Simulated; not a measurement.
# Ca2BPb: what a guessed cell relaxes into, part 2 of 2

The task: take a trial cell of Ca2BPb to zero force and stress.

DFT PBE, scalar-relativistic, plane waves, PAW. The steps go on from the part before.

### 4 Full relaxation

The end of the coarse run is made exact in the group found at a tolerance of 0.06 Å and reduced to its primitive cell.

The input, input.yaml:

```yaml
crystal:
  lattice:
    - [5.0308234722, 0.0, 0.0]
    - [0.0, 5.0308234722, 0.0]
    - [0.0, 0.0, 3.8655751093]
  atoms:
    - { symbol: Ca, position: [0.5, 0.0, 0.5] }
    - { symbol: Ca, position: [0.0, 0.5, 0.5] }
    - { symbol: B, position: [0.0, 0.0, 0.0] }
    - { symbol: Pb, position: [0.5, 0.5, 0.0] }
basis:
  ecutwfc: 420
kpoints:
  mp_grid: { grid: [10, 10, 12] }
hamiltonian:
  xc: pbe
scf:
  occupations: { method: gaussian, width: 0.1 }
output:
  forces: true
  stress: true
  eigenvalues: true
relax:
  adjacent_minimum: "off"
  f_tol: 0.01
  max_steps: 80
  cell: { stress_tol: 0.05 }
```

Launch:

```
$ dft run input.yaml --threads 1 --pin off --max-ram 2048MiB --backend cpu --events-out ev --progress --plain --runs-dir out
```

Output (excerpt; [...] marks lines left out):

```text
Warning: RAYON_NUM_THREADS=1 ignored (pool sized by the plan → 1); use --threads N
[...]
Pseudopotentials: kind: paw
Pseudopotential: Ca, paw, valence charge 10, recommended cutoff 420 eV (normal), Ca.paw
Pseudopotential: B, paw, valence charge 3, recommended cutoff 420 eV (normal), B.paw
Pseudopotential: Pb, paw, valence charge 14, recommended cutoff 420 eV (normal), Pb.paw
Functional definition: PBE
[...]
Crystal: 4 atoms, lattice volume = 97.835 Å³
Basis set: ecut = 420 eV, 1913 PW (Γ), exchange–correlation on 72×72×54 points (8 copies of the dense FFT grid, shifted against one another)
Bands: 23, of which v1, the nominal top of the filled ones, is band 19 counted from 1 (18 counted from 0)
Symmetry: 16 space group operations
Space group: P4/mmm (ITA 123), of the structure as read, at distance tolerance 4.6e-5 Å
k-points: 147 of 1200
[...]
  atom   3  B     -0.00000000    -0.00000000     0.00000000
  atom   4  Pb     0.00000000     0.00000000     0.00000000
[...]
--- Stress (GPa, compression-positive) ---
        0.012435       0.000000       0.000000
        0.000000       0.012435       0.000000
        0.000000       0.000000       0.015087
  P = ⅓ Tr σ = 0.0133 GPa (0.133 kbar)
--- Band table (eV; the first three rows and the last of 147) ---
[... band rows left out ...]
[...]
--- Relaxed structure (3 steps of the walk, 3 accepted, 1 SCFs on fresh bases) ---
  F+E_penalty+E_count = -15694.82003111 eV   max|allowed force component| = 4.240e-30 eV/Å   (the final SCF, on the basis selected at the relaxed cell)
  cell:  # Å, volume = 98.7852 Å³
    - [5.086101624808428, 4.074026512566432e-34, 0.0]
    - [4.074026512566432e-34, 5.086101624808428, 0.0]
    - [0.0, 0.0, 3.8187553970686823]
  atoms:
    - { symbol: Ca, position: [0.5, 1.794496798427172e-36, 0.5] }
    - { symbol: Ca, position: [3.402066847018178e-36, 0.5, 0.5] }
    - { symbol: B, position: [-8.262162342758438e-36, -2.99082799737862e-37, 0.0] }
    - { symbol: Pb, position: [0.5, 0.5, 0.0] }
```

It took 70 s on 1 thread of Arm Neoverse V2, shared host; peak memory 0.55 GiB.

The steps of the relaxation:

```csv
step,E - E(step 1) (eV/cell),largest force component (eV/Å),pressure (GPa),volume (Å³)
1,0.0000,0.0000,0.34,97.83
2,-0.0064,0.0000,-0.04,98.90
3,-0.0064,0.0000,0.01,98.79
4,-0.0066,0.0000,0.01,98.79
```

Step 1 is the start. Step 4 repeats the geometry before it on a plane-wave basis chosen anew for that cell, so its energy need not be comparable with the rows above.

|  | before | after | change |
| --- | --- | --- | --- |
| a (Å) | 5.031 | 5.086 | +1.1 % |
| b (Å) | 5.031 | 5.086 | +1.1 % |
| c (Å) | 3.866 | 3.819 | -1.2 % |
| volume (Å³/atom) | 24.46 | 24.70 | +1.0 % |
| shortest distance (Å) | 3.172 | 3.180 | +0.2 % |
| space group (0.01 Å) | P4/mmm | P4/mmm | same |

Forces and stress were held to the start's 16 operations: a distortion of lower symmetry was not tested.

### 5 Variant: basis.precision f64, eigensolver.kind davidson

The input, input.yaml:

```yaml
crystal:
  lattice:
    - [5.0861016248, 0.0, 0.0]
    - [0.0, 5.0861016248, 0.0]
    - [0.0, 0.0, 3.8187553971]
  atoms:
    - { symbol: Ca, position: [0.5, 0.0, 0.5] }
    - { symbol: Ca, position: [0.0, 0.5, 0.5] }
    - { symbol: B, position: [0.0, 0.0, 0.0] }
    - { symbol: Pb, position: [0.5, 0.5, 0.0] }
basis:
  ecutwfc: 420
  precision: f64
kpoints:
  mp_grid: { grid: [10, 10, 12] }
hamiltonian:
  xc: pbe
scf:
  occupations: { method: gaussian, width: 0.1 }
  eigensolver: { kind: davidson }
output:
  forces: true
  eigenvalues: true
  stress: true
```

Launch:

```
$ dft run input.yaml --threads 1 --pin off --max-ram 2048MiB --backend cpu --events-out ev --progress --plain --runs-dir out
```

Output (excerpt; [...] marks lines left out):

```text
Warning: RAYON_NUM_THREADS=1 ignored (pool sized by the plan → 1); use --threads N
[...]
Pseudopotentials: kind: paw
Pseudopotential: Ca, paw, valence charge 10, recommended cutoff 420 eV (normal), Ca.paw
Pseudopotential: B, paw, valence charge 3, recommended cutoff 420 eV (normal), B.paw
Pseudopotential: Pb, paw, valence charge 14, recommended cutoff 420 eV (normal), Pb.paw
Functional definition: PBE
[...]
Crystal: 4 atoms, lattice volume = 98.785 Å³
Basis set: ecut = 420 eV, 1949 PW (Γ), exchange–correlation on 72×72×54 points (8 copies of the dense FFT grid, shifted against one another)
Bands: 23, of which v1, the nominal top of the filled ones, is band 19 counted from 1 (18 counted from 0)
Symmetry: 16 space group operations
Space group: P4/mmm (ITA 123), of the structure as read, at distance tolerance 4.6e-5 Å
k-points: 147 of 1200
[...]
the search or the solves at the SCF's close seem to have found levels that the self-consistency loop had missed (the run counts 2). By its estimate they hold under 1e-12 electrons; where the run keeps them, the occupations were computed again with them
[...]
SCF converged after 7 iterations
Free energy (F): -15694.820031 eV
[...]
E sigma→0 (E₀):  -15694.816674 eV
Entropy (-TS):   -0.006714 eV (-1.678 meV/atom)
Fermi energy:    8.316534 eV
[...]
--- Forces (eV/Å), atoms counted from 1 ---
  atom   1  Ca     0.00000000     0.00000000     0.00000000
  atom   2  Ca     0.00000000    -0.00000000     0.00000000
  atom   3  B     -0.00000000    -0.00000000     0.00000000
  atom   4  Pb    -0.00000000    -0.00000000     0.00000000
[...]
--- Stress (GPa, compression-positive) ---
        0.012344       0.000000       0.000000
        0.000000       0.012344       0.000000
        0.000000       0.000000       0.015099
  P = ⅓ Tr σ = 0.0133 GPa (0.133 kbar)
--- Band table (eV; the first three rows and the last of 147) ---
[... band rows left out ...]
[...]
```

Wall time 26 s (1 thread of Arm Neoverse V2, shared host); peak memory 0.46 GiB.

```
    run     ending  energy change  pressure (GPa)  gap (eV)  force (eV/Å)  cycles  time
 step 4  converged              0             0.0      0.00          0.00       -  70 s
variant  converged   0.0 meV/atom             0.0      0.00          0.00       7  26 s
```

With the changed arithmetic precision and solver the energy agrees within 0.5 meV/atom.

### 6 Results

What follows sums up all 2 parts. Changes of volume or cell count from the first structure of part 1.

| quantity | value |
| --- | --- |
| symmetry at the end (tolerance 0.05 Å) | space group P4/mmm (No. 123) |
| conventional cell | a = 5.086 Å, b = 5.086 Å, c = 3.819 Å, α = 90.00°, β = 90.00°, γ = 90.00° |
| volume | 24.70 Å³/atom |
| energy over the elements | +0.31 eV/atom |
| gap on the mesh | none (metal) |

In words: The space group P4/mmm (No. 123) is kept, and the volume per atom grows by 19.8 % from the first guess. With a positive formation energy it can't be a ground state. No finished test with a distortion of lower symmetry is shown, so the end may be a saddle point. The runs treat Pb without spin-orbit coupling.
